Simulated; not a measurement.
# SiGeN (quartet): PBE, r2SCAN, PBE0, B3LYP, r2SCANh over vertical spin and charge gaps and displaced geometries, cc-pVDZ

Aim: run SiGeN (quartet) with these functionals over vertical spin and charge gaps and displaced geometries, and hold them against the top wave-function level at the same points.

Method: cc-pVDZ, all electrons in the functionals; program: unnamed code, Gaussian basis.

The runs, in order: PBE, r2SCAN, PBE0, B3LYP, r2SCANh, at charge 0, quartet; charge 0, doublet; charge 0, sextet; charge 1, triplet; charge 1, quintet; displaced geometry v1; displaced geometry v2 (not every functional at every point).

23 further runs of the same task are left out: 10 that didn't finish, 13 set aside as unsound or not needed.

## 1. The geometry

The geometry is a PBE0/def2-TZVP stationary point (not a proven minimum). No spin-orbit coupling is included. The filled d shell of Ge may be among the frozen orbitals whatever the setting's name suggests; the logs give the count.

3 atoms, charge 0, spin multiplicity 4.

Atoms are counted from 1 here; the program's logs count them from 0.

Bond lengths: Ge1–Si2 2.316 Å, Si2–N3 1.660 Å. Angles: Ge1–Si2–N3 180.0°.

Coordinates:

```xyz
3
charge 0, multiplicity 4
Ge    0.0000    0.0000    2.0975
Si    0.0000    0.0000   -0.2188
N     0.0000    0.0000   -1.8787
```

No dispersion term is added. B3LYP takes the VWN-RPA correlation.

The geometry shown and the zero of energy belong to the point charge 0, quartet. The yardstick, UCCSD(T), and other wave-function levels (R restricted, U unrestricted, valence and pair active spaces) come from earlier runs.

## 2. PBE, charge 0, quartet

File in.yaml:

```yaml
crystal:
  periodic: [false, false, false]
  atoms:
    - {symbol: Ge, position_ang: [0.000000, 0.000000, 2.097500]}
    - {symbol: Si, position_ang: [0.000000, 0.000000, -0.218800]}
    - {symbol: N, position_ang: [0.000000, 0.000000, -1.878700]}
basis:
  gaussian: {orbitals: cc-pVDZ}
magnetization: {spin_polarized: true, initial_magnetization: 3}
hamiltonian: {xc: {name: PBE}}
output: {orbitals: {seedname: orbitals}}
```

Command:

```sh
dft run in.yaml --threads 1 --pin off --events-out ev --progress --plain --max-ram 2393MiB
```

The program printed (excerpt; [...] marks lines left out):

```text
Functional definition: PBE
  name "PBE"
  cite "Perdew, Burke & Ernzerhof, Phys. Rev. Lett. 77, 3865 (1996) doi:10.1103/PhysRevLett.77.3865"
  parent pbe
[...]
650 factors; integrals over basis functions are off by at most 6.4e-4 eV
[...]
mean field -65866.19400072 eV, -2420.5379838168 hartree, gradient 2.6e-6 eV, S^2 3.762203; 7 other end points of the search recorded, 0 dependent functions left out
reference -65866.19402969 eV, -2420.5379848813 hartree; 28, 25 occupied and 31, 34 virtual orbitals, 650 factors
Total energy: -65866.19402969 eV, -2420.5379848813 hartree
```

It took 9.5 s on 1 thread of Arm Neoverse V1, shared host.

From the report: ⟨S²⟩ of the determinant 3.762 (pure quartet: 3.75).

## 3. PBE, charge 0, doublet

Edit in.yaml of step 2 so:

```diff
@@ -8,3 +8,3 @@
   gaussian: {orbitals: cc-pVDZ}
-magnetization: {spin_polarized: true, initial_magnetization: 3}
+magnetization: {spin_polarized: true, initial_magnetization: 1}
 hamiltonian: {xc: {name: PBE}}
```

The command is unchanged.

The program printed (excerpt; [...] marks lines left out):

```text
Functional definition: PBE
  name "PBE"
  cite "Perdew, Burke & Ernzerhof, Phys. Rev. Lett. 77, 3865 (1996) doi:10.1103/PhysRevLett.77.3865"
  parent pbe
[...]
650 factors; integrals over basis functions are off by at most 6.4e-4 eV
[...]
mean field -65867.10061952 eV, -2420.5713014430 hartree, gradient 6.5e-6 eV, S^2 0.762981; 11 other end points of the search recorded, 0 dependent functions left out
reference -65867.10064727 eV, -2420.5713024628 hartree; 27, 26 occupied and 32, 33 virtual orbitals, 650 factors
Total energy: -65867.10064727 eV, -2420.5713024628 hartree
```

It took 16 s on 1 thread of Arm Neoverse V1, shared host.

From the report: ⟨S²⟩ of the determinant 0.763 (pure doublet: 0.75).

From charge 0, quartet: -87.5 kJ/mol.

## 4. PBE, charge 0, sextet

Edit in.yaml of step 3 so:

```diff
@@ -8,3 +8,3 @@
   gaussian: {orbitals: cc-pVDZ}
-magnetization: {spin_polarized: true, initial_magnetization: 1}
+magnetization: {spin_polarized: true, initial_magnetization: 5}
 hamiltonian: {xc: {name: PBE}}
```

Same command.

The program printed (excerpt; [...] marks lines left out):

```text
Functional definition: PBE
  name "PBE"
  cite "Perdew, Burke & Ernzerhof, Phys. Rev. Lett. 77, 3865 (1996) doi:10.1103/PhysRevLett.77.3865"
  parent pbe
[...]
650 factors; integrals over basis functions are off by at most 6.4e-4 eV
[...]
mean field -65862.48252121 eV, -2420.4015894603 hartree, gradient 3.3e-7 eV, S^2 8.755205; 15 other end points of the search recorded, 0 dependent functions left out
reference -65862.48255215 eV, -2420.4015905973 hartree; 29, 24 occupied and 30, 35 virtual orbitals, 650 factors
Total energy: -65862.48255215 eV, -2420.4015905973 hartree
```

Wall time 16 s (1 thread of Arm Neoverse V1, shared host).

From the report: ⟨S²⟩ of the determinant 8.755 (pure sextet: 8.75).

From charge 0, quartet: +358.1 kJ/mol.

## 5. PBE, charge 1, triplet

Edit in.yaml of step 4 so:

```diff
@@ -8,3 +8,4 @@
   gaussian: {orbitals: cc-pVDZ}
-magnetization: {spin_polarized: true, initial_magnetization: 5}
+total_charge: 1
+magnetization: {spin_polarized: true, initial_magnetization: 2}
 hamiltonian: {xc: {name: PBE}}
```

Same command.

The program printed (excerpt; [...] marks lines left out):

```text
Functional definition: PBE
  name "PBE"
  cite "Perdew, Burke & Ernzerhof, Phys. Rev. Lett. 77, 3865 (1996) doi:10.1103/PhysRevLett.77.3865"
  parent pbe
[...]
650 factors; integrals over basis functions are off by at most 6.4e-4 eV
[...]
mean field -65858.02044726 eV, -2420.2376112674 hartree, gradient 2.6e-5 eV, S^2 2.027865; 13 other end points of the search recorded, 0 dependent functions left out
reference -65858.02047559 eV, -2420.2376123084 hartree; 27, 25 occupied and 32, 34 virtual orbitals, 650 factors
Total energy: -65858.02047559 eV, -2420.2376123084 hartree
```

Wall time 15 s (1 thread of Arm Neoverse V1, shared host).

From the report: ⟨S²⟩ of the determinant 2.028 (pure triplet: 2.00).

From charge 0, quartet: +788.6 kJ/mol.

## 6. PBE, charge 1, quintet

Edit in.yaml of step 5 so:

```diff
@@ -9,3 +9,3 @@
 total_charge: 1
-magnetization: {spin_polarized: true, initial_magnetization: 2}
+magnetization: {spin_polarized: true, initial_magnetization: 4}
 hamiltonian: {xc: {name: PBE}}
```

The command is unchanged.

The program printed (excerpt; [...] marks lines left out):

```text
Functional definition: PBE
  name "PBE"
  cite "Perdew, Burke & Ernzerhof, Phys. Rev. Lett. 77, 3865 (1996) doi:10.1103/PhysRevLett.77.3865"
  parent pbe
[...]
650 factors; integrals over basis functions are off by at most 6.4e-4 eV
[...]
mean field -65856.67747685 eV, -2420.1882580149 hartree, gradient 7.1e-6 eV, S^2 6.012956; 9 other end points of the search recorded, 0 dependent functions left out
reference -65856.67750695 eV, -2420.1882591211 hartree; 28, 24 occupied and 31, 35 virtual orbitals, 650 factors
Total energy: -65856.67750695 eV, -2420.1882591211 hartree
```

Run time: 15 s. Hardware: 1 thread of Arm Neoverse V1, shared host.

From the report: ⟨S²⟩ of the determinant 6.013 (pure quintet: 6.00).

From charge 0, quartet: +918.2 kJ/mol.

## 7. PBE, displaced geometry v1

File in.yaml:

```yaml
crystal:
  periodic: [false, false, false]
  atoms:
    - {symbol: Ge, position_ang: [-0.015433, -0.009008, 2.119140]}
    - {symbol: Si, position_ang: [-0.016266, -0.025151, -0.208313]}
    - {symbol: N, position_ang: [0.031698, 0.034159, -1.910827]}
basis:
  gaussian: {orbitals: cc-pVDZ}
magnetization: {spin_polarized: true, initial_magnetization: 3}
hamiltonian: {xc: {name: PBE}}
output: {orbitals: {seedname: orbitals}}
```

The command is unchanged.

The program printed (excerpt; [...] marks lines left out):

```text
Functional definition: PBE
  name "PBE"
  cite "Perdew, Burke & Ernzerhof, Phys. Rev. Lett. 77, 3865 (1996) doi:10.1103/PhysRevLett.77.3865"
  parent pbe
[...]
650 factors; integrals over basis functions are off by at most 6.4e-4 eV
[...]
mean field -65866.23794118 eV, -2420.5395985989 hartree, gradient 2.8e-6 eV, S^2 3.764587; 7 other end points of the search recorded, 0 dependent functions left out
reference -65866.23797010 eV, -2420.5395996615 hartree; 28, 25 occupied and 31, 34 virtual orbitals, 650 factors
Total energy: -65866.23797010 eV, -2420.5395996615 hartree
```

Run time: 29 s. Hardware: 1 thread of Arm Neoverse V1, shared host.

From the report: ⟨S²⟩ of the determinant 3.765 (pure quartet: 3.75).

From charge 0, quartet: -4.2 kJ/mol.

## 8. PBE, displaced geometry v2

File in.yaml:

```yaml
crystal:
  periodic: [false, false, false]
  atoms:
    - {symbol: Ge, position_ang: [0.084376, 0.005225, 2.092498]}
    - {symbol: Si, position_ang: [-0.080498, 0.013599, -0.212209]}
    - {symbol: N, position_ang: [-0.003878, -0.018825, -1.880289]}
basis:
  gaussian: {orbitals: cc-pVDZ}
magnetization: {spin_polarized: true, initial_magnetization: 3}
hamiltonian: {xc: {name: PBE}}
output: {orbitals: {seedname: orbitals}}
```

Launched as before.

The program printed (excerpt; [...] marks lines left out):

```text
Functional definition: PBE
  name "PBE"
  cite "Perdew, Burke & Ernzerhof, Phys. Rev. Lett. 77, 3865 (1996) doi:10.1103/PhysRevLett.77.3865"
  parent pbe
[...]
650 factors; integrals over basis functions are off by at most 6.3e-4 eV
[...]
mean field -65866.20125495 eV, -2420.5382504047 hartree, gradient 1.5e-6 eV, S^2 3.762890; 8 other end points of the search recorded, 0 dependent functions left out
reference -65866.20128428 eV, -2420.5382514825 hartree; 28, 25 occupied and 31, 34 virtual orbitals, 650 factors
Total energy: -65866.20128428 eV, -2420.5382514825 hartree
```

Wall time 39 s (1 thread of Arm Neoverse V1, shared host).

From the report: ⟨S²⟩ of the determinant 3.763 (pure quartet: 3.75).

From charge 0, quartet: -0.7 kJ/mol.

## 9. r2SCAN, charge 0, quartet

File in.yaml:

```yaml
crystal:
  periodic: [false, false, false]
  atoms:
    - {symbol: Ge, position_ang: [0.000000, 0.000000, 2.097500]}
    - {symbol: Si, position_ang: [0.000000, 0.000000, -0.218800]}
    - {symbol: N, position_ang: [0.000000, 0.000000, -1.878700]}
basis:
  gaussian: {orbitals: cc-pVDZ}
magnetization: {spin_polarized: true, initial_magnetization: 3}
hamiltonian: {xc: {name: r2SCAN}}
```

Same command.

The program printed (excerpt; [...] marks lines left out):

```text
Functional definition: r2SCAN
  name "r2SCAN"
  cite "Furness, Kaplan, Ning, Perdew & Sun, J. Phys. Chem. Lett. 11, 8208 (2020) doi:10.1021/acs.jpclett.0c02405"
  cite "Furness, Kaplan, Ning, Perdew & Sun, J. Phys. Chem. Lett. 11, 9248 (2020) doi:10.1021/acs.jpclett.0c03077"
  parent r2scan
[...]
650 factors; integrals over basis functions are off by at most 6.4e-4 eV
[...]
mean field -65878.51442516 eV, -2420.9907510638 hartree, gradient 6.2e-6 eV, S^2 3.783882; 7 other end points of the search recorded, 0 dependent functions left out
reference -65878.51443447 eV, -2420.9907514059 hartree; 28, 25 occupied and 31, 34 virtual orbitals, 650 factors
Total energy: -65878.51443447 eV, -2420.9907514059 hartree
```

It took 22 s on 1 thread of Arm Neoverse V1, shared host.

From the report: ⟨S²⟩ of the determinant 3.784 (pure quartet: 3.75).

## 10. r2SCAN, charge 0, doublet

Edit in.yaml of step 9 so:

```diff
@@ -8,3 +8,4 @@
   gaussian: {orbitals: cc-pVDZ}
-magnetization: {spin_polarized: true, initial_magnetization: 3}
+magnetization: {spin_polarized: true, initial_magnetization: 1}
 hamiltonian: {xc: {name: r2SCAN}}
+output: {forces: true}
```

Launched as before.

The program printed:

```text
Functional definition: r2SCAN
  name "r2SCAN"
  cite "Furness, Kaplan, Ning, Perdew & Sun, J. Phys. Chem. Lett. 11, 8208 (2020) doi:10.1021/acs.jpclett.0c02405"
  cite "Furness, Kaplan, Ning, Perdew & Sun, J. Phys. Chem. Lett. 11, 9248 (2020) doi:10.1021/acs.jpclett.0c03077"
  parent r2scan
  parameter k0 = 0.174
  parameter k1 = 0.065
  parameter a1 = 4.9479
  exchange = r2scan_x(k0 = k0, k1 = k1, a1 = a1)
  correlation = r2scan_c
650 factors; integrals over basis functions are off by at most 6.4e-4 eV
mean field evaluation 1: about -65858.7807 eV, gradient 5.9e1 eV
mean field evaluation 2: about -65605.4117 eV, gradient 1.3e2 eV
mean field evaluation 4: about -65854.2069 eV, gradient 5.4e1 eV
mean field evaluation 8: about -65879.0409 eV, gradient 2.1e0 eV
mean field evaluation 16: about -65879.0714 eV, gradient 5.4e-2 eV
mean field evaluation 32: about -65879.1126 eV, gradient 1.0e-5 eV
mean field evaluation 64: about -65878.2491 eV, gradient 5.3e-5 eV
mean field evaluation 96: about -65878.2491 eV, gradient 1.2e-5 eV
mean field evaluation 128: about -65877.3095 eV, gradient 1.3e0 eV
mean field evaluation 160: about -65877.0698 eV, gradient 1.2e0 eV
mean field -65879.14279483 eV, -2421.0138432230 hartree, gradient 1.5e-5 eV, S^2 1.177618; 16 other end points of the search recorded, 0 dependent functions left out
the calculation of the forces begins
reference -65879.14280393 eV, -2421.0138435576 hartree; 27, 26 occupied and 32, 33 virtual orbitals, 650 factors
Total energy: -65879.14280393 eV, -2421.0138435576 hartree
Atom 0 at     0.000000     0.000000     2.097500 Å, force     0.000000    -0.000000     0.227234 eV/Å
Atom 1 at     0.000000     0.000000    -0.218800 Å, force    -0.000000     0.000000    -0.979052 eV/Å
Atom 2 at     0.000000     0.000000    -1.878700 Å, force     0.000000    -0.000000     0.751818 eV/Å
Dipole moment:    -0.000000    -0.000000     0.806489 e Å
```

Run time: 50 s. Hardware: 1 thread of Arm Neoverse V1, shared host.

From the report: ⟨S²⟩ of the determinant 1.178 (pure doublet: 0.75).

From charge 0, quartet: -60.6 kJ/mol.

## 11. r2SCAN, charge 0, sextet

Edit in.yaml of step 10 so:

```diff
@@ -8,4 +8,3 @@
   gaussian: {orbitals: cc-pVDZ}
-magnetization: {spin_polarized: true, initial_magnetization: 1}
+magnetization: {spin_polarized: true, initial_magnetization: 5}
 hamiltonian: {xc: {name: r2SCAN}}
-output: {forces: true}
```

Launched as before.

The program printed (excerpt; [...] marks lines left out):

```text
Functional definition: r2SCAN
  name "r2SCAN"
  cite "Furness, Kaplan, Ning, Perdew & Sun, J. Phys. Chem. Lett. 11, 8208 (2020) doi:10.1021/acs.jpclett.0c02405"
  cite "Furness, Kaplan, Ning, Perdew & Sun, J. Phys. Chem. Lett. 11, 9248 (2020) doi:10.1021/acs.jpclett.0c03077"
  parent r2scan
[...]
650 factors; integrals over basis functions are off by at most 6.4e-4 eV
[...]
mean field -65874.76587454 eV, -2420.8529943694 hartree, gradient 7.5e-6 eV, S^2 8.774830; 21 other end points of the search recorded, 0 dependent functions left out
reference -65874.76588407 eV, -2420.8529947197 hartree; 29, 24 occupied and 30, 35 virtual orbitals, 650 factors
Total energy: -65874.76588407 eV, -2420.8529947197 hartree
```

Run time: 83 s. Hardware: 1 thread of Arm Neoverse V1, shared host.

From the report: ⟨S²⟩ of the determinant 8.775 (pure sextet: 8.75).

From charge 0, quartet: +361.7 kJ/mol.

## 12. r2SCAN, charge 1, triplet

Edit in.yaml of step 11 so:

```diff
@@ -8,3 +8,5 @@
   gaussian: {orbitals: cc-pVDZ}
-magnetization: {spin_polarized: true, initial_magnetization: 5}
+total_charge: 1
+magnetization: {spin_polarized: true, initial_magnetization: 2}
 hamiltonian: {xc: {name: r2SCAN}}
+output: {forces: true}
```

Launched as before.

The program printed:

```text
Functional definition: r2SCAN
  name "r2SCAN"
  cite "Furness, Kaplan, Ning, Perdew & Sun, J. Phys. Chem. Lett. 11, 8208 (2020) doi:10.1021/acs.jpclett.0c02405"
  cite "Furness, Kaplan, Ning, Perdew & Sun, J. Phys. Chem. Lett. 11, 9248 (2020) doi:10.1021/acs.jpclett.0c03077"
  parent r2scan
  parameter k0 = 0.174
  parameter k1 = 0.065
  parameter a1 = 4.9479
  exchange = r2scan_x(k0 = k0, k1 = k1, a1 = a1)
  correlation = r2scan_c
650 factors; integrals over basis functions are off by at most 6.4e-4 eV
mean field evaluation 1: about -65824.4677 eV, gradient 8.3e1 eV
mean field evaluation 2: about -65514.9193 eV, gradient 1.2e2 eV
mean field evaluation 4: about -65855.5955 eV, gradient 3.8e1 eV
mean field evaluation 8: about -65870.0481 eV, gradient 5.0e-1 eV
mean field evaluation 16: about -65870.1008 eV, gradient 1.3e-1 eV
mean field evaluation 32: about -65866.3194 eV, gradient 1.6e1 eV
mean field evaluation 64: about -65869.7702 eV, gradient 3.4e-1 eV
mean field evaluation 96: about -65868.7500 eV, gradient 9.8e0 eV
mean field -65870.10104936 eV, -2420.6815652060 hartree, gradient 7.8e-6 eV, S^2 2.140251; 13 other end points of the search recorded, 0 dependent functions left out
the calculation of the forces begins
reference -65870.10105912 eV, -2420.6815655646 hartree; 27, 25 occupied and 32, 34 virtual orbitals, 650 factors
Total energy: -65870.10105912 eV, -2420.6815655646 hartree
Atom 0 at     0.000000     0.000000     2.097500 Å, force     0.000000    -0.000000     1.409962 eV/Å
Atom 1 at     0.000000     0.000000    -0.218800 Å, force    -0.000000     0.000000    -0.132605 eV/Å
Atom 2 at     0.000000     0.000000    -1.878700 Å, force    -0.000000    -0.000000    -1.277357 eV/Å
Dipole moment:    -0.000000    -0.000000     0.316358 e Å
```

It took 35 s on 1 thread of Arm Neoverse V1, shared host.

From the report: ⟨S²⟩ of the determinant 2.140 (pure triplet: 2.00).

From charge 0, quartet: +811.8 kJ/mol.

## 13. r2SCAN, charge 1, quintet

Edit in.yaml of step 12 so:

```diff
@@ -9,4 +9,3 @@
 total_charge: 1
-magnetization: {spin_polarized: true, initial_magnetization: 2}
+magnetization: {spin_polarized: true, initial_magnetization: 4}
 hamiltonian: {xc: {name: r2SCAN}}
-output: {forces: true}
```

The command is unchanged.

The program printed (excerpt; [...] marks lines left out):

```text
Functional definition: r2SCAN
  name "r2SCAN"
  cite "Furness, Kaplan, Ning, Perdew & Sun, J. Phys. Chem. Lett. 11, 8208 (2020) doi:10.1021/acs.jpclett.0c02405"
  cite "Furness, Kaplan, Ning, Perdew & Sun, J. Phys. Chem. Lett. 11, 9248 (2020) doi:10.1021/acs.jpclett.0c03077"
  parent r2scan
[...]
650 factors; integrals over basis functions are off by at most 6.4e-4 eV
[...]
mean field -65868.98739001 eV, -2420.6406389796 hartree, gradient 1.1e-5 eV, S^2 6.036120; 5 other end points of the search recorded, 0 dependent functions left out
reference -65868.98740020 eV, -2420.6406393541 hartree; 28, 24 occupied and 31, 35 virtual orbitals, 650 factors
Total energy: -65868.98740020 eV, -2420.6406393541 hartree
```

Wall time 32 s (1 thread of Arm Neoverse V1, shared host).

From the report: ⟨S²⟩ of the determinant 6.036 (pure quintet: 6.00).

From charge 0, quartet: +919.2 kJ/mol.

## 14. r2SCAN, displaced geometry v1

File in.yaml:

```yaml
crystal:
  periodic: [false, false, false]
  atoms:
    - {symbol: Ge, position_ang: [-0.015433, -0.009008, 2.119140]}
    - {symbol: Si, position_ang: [-0.016266, -0.025151, -0.208313]}
    - {symbol: N, position_ang: [0.031698, 0.034159, -1.910827]}
basis:
  gaussian: {orbitals: cc-pVDZ}
magnetization: {spin_polarized: true, initial_magnetization: 3}
hamiltonian: {xc: {name: r2SCAN}}
output: {forces: true}
```

Same command.

The program printed:

```text
Functional definition: r2SCAN
  name "r2SCAN"
  cite "Furness, Kaplan, Ning, Perdew & Sun, J. Phys. Chem. Lett. 11, 8208 (2020) doi:10.1021/acs.jpclett.0c02405"
  cite "Furness, Kaplan, Ning, Perdew & Sun, J. Phys. Chem. Lett. 11, 9248 (2020) doi:10.1021/acs.jpclett.0c03077"
  parent r2scan
  parameter k0 = 0.174
  parameter k1 = 0.065
  parameter a1 = 4.9479
  exchange = r2scan_x(k0 = k0, k1 = k1, a1 = a1)
  correlation = r2scan_c
650 factors; integrals over basis functions are off by at most 6.4e-4 eV
mean field evaluation 1: about -65860.3251 eV, gradient 5.5e1 eV
mean field evaluation 2: about -65644.4506 eV, gradient 1.3e2 eV
mean field evaluation 4: about -65869.3960 eV, gradient 3.0e1 eV
mean field evaluation 8: about -65878.5312 eV, gradient 4.7e-1 eV
mean field evaluation 16: about -65878.5349 eV, gradient 1.1e-3 eV
mean field evaluation 32: about -65878.5349 eV, gradient 9.8e-3 eV
mean field evaluation 64: about -65878.5333 eV, gradient 1.2e-1 eV
mean field evaluation 96: about -65878.0981 eV, gradient 4.6e0 eV
mean field -65878.53490279 eV, -2420.9915036028 hartree, gradient 3.9e-10 eV, S^2 3.791393; 5 other end points of the search recorded, 0 dependent functions left out
the calculation of the forces begins
reference -65878.53491209 eV, -2420.9915039444 hartree; 28, 25 occupied and 31, 34 virtual orbitals, 650 factors
Total energy: -65878.53491209 eV, -2420.9915039444 hartree
Atom 0 at    -0.015433    -0.009008     2.119140 Å, force    -0.010664    -0.016281    -0.103920 eV/Å
Atom 1 at    -0.016266    -0.025151    -0.208313 Å, force     0.029829     0.043285    -0.060654 eV/Å
Atom 2 at     0.031698     0.034159    -1.910827 Å, force    -0.019165    -0.027005     0.164574 eV/Å
Dipole moment:    -0.011546    -0.014231     0.417192 e Å
```

Run time: 86 s. Hardware: 1 thread of Arm Neoverse V1, shared host.

From the report: ⟨S²⟩ of the determinant 3.791 (pure quartet: 3.75).

From charge 0, quartet: -2.0 kJ/mol.

## 15. r2SCAN, displaced geometry v2

File in.yaml:

```yaml
crystal:
  periodic: [false, false, false]
  atoms:
    - {symbol: Ge, position_ang: [0.084376, 0.005225, 2.092498]}
    - {symbol: Si, position_ang: [-0.080498, 0.013599, -0.212209]}
    - {symbol: N, position_ang: [-0.003878, -0.018825, -1.880289]}
basis:
  gaussian: {orbitals: cc-pVDZ}
magnetization: {spin_polarized: true, initial_magnetization: 3}
hamiltonian: {xc: {name: r2SCAN}}
```

Launched as before.

The program printed (excerpt; [...] marks lines left out):

```text
Functional definition: r2SCAN
  name "r2SCAN"
  cite "Furness, Kaplan, Ning, Perdew & Sun, J. Phys. Chem. Lett. 11, 8208 (2020) doi:10.1021/acs.jpclett.0c02405"
  cite "Furness, Kaplan, Ning, Perdew & Sun, J. Phys. Chem. Lett. 11, 9248 (2020) doi:10.1021/acs.jpclett.0c03077"
  parent r2scan
[...]
650 factors; integrals over basis functions are off by at most 6.3e-4 eV
[...]
mean field -65878.51811018 eV, -2420.9908864858 hartree, gradient 1.4e-6 eV, S^2 3.785938; 7 other end points of the search recorded, 0 dependent functions left out
reference -65878.51811948 eV, -2420.9908868276 hartree; 28, 25 occupied and 31, 34 virtual orbitals, 650 factors
Total energy: -65878.51811948 eV, -2420.9908868276 hartree
```

Wall time 2.2 min (1 thread of Arm Neoverse V1, shared host).

From the report: ⟨S²⟩ of the determinant 3.786 (pure quartet: 3.75).

From charge 0, quartet: -0.4 kJ/mol.

[end of part 1 of 3]
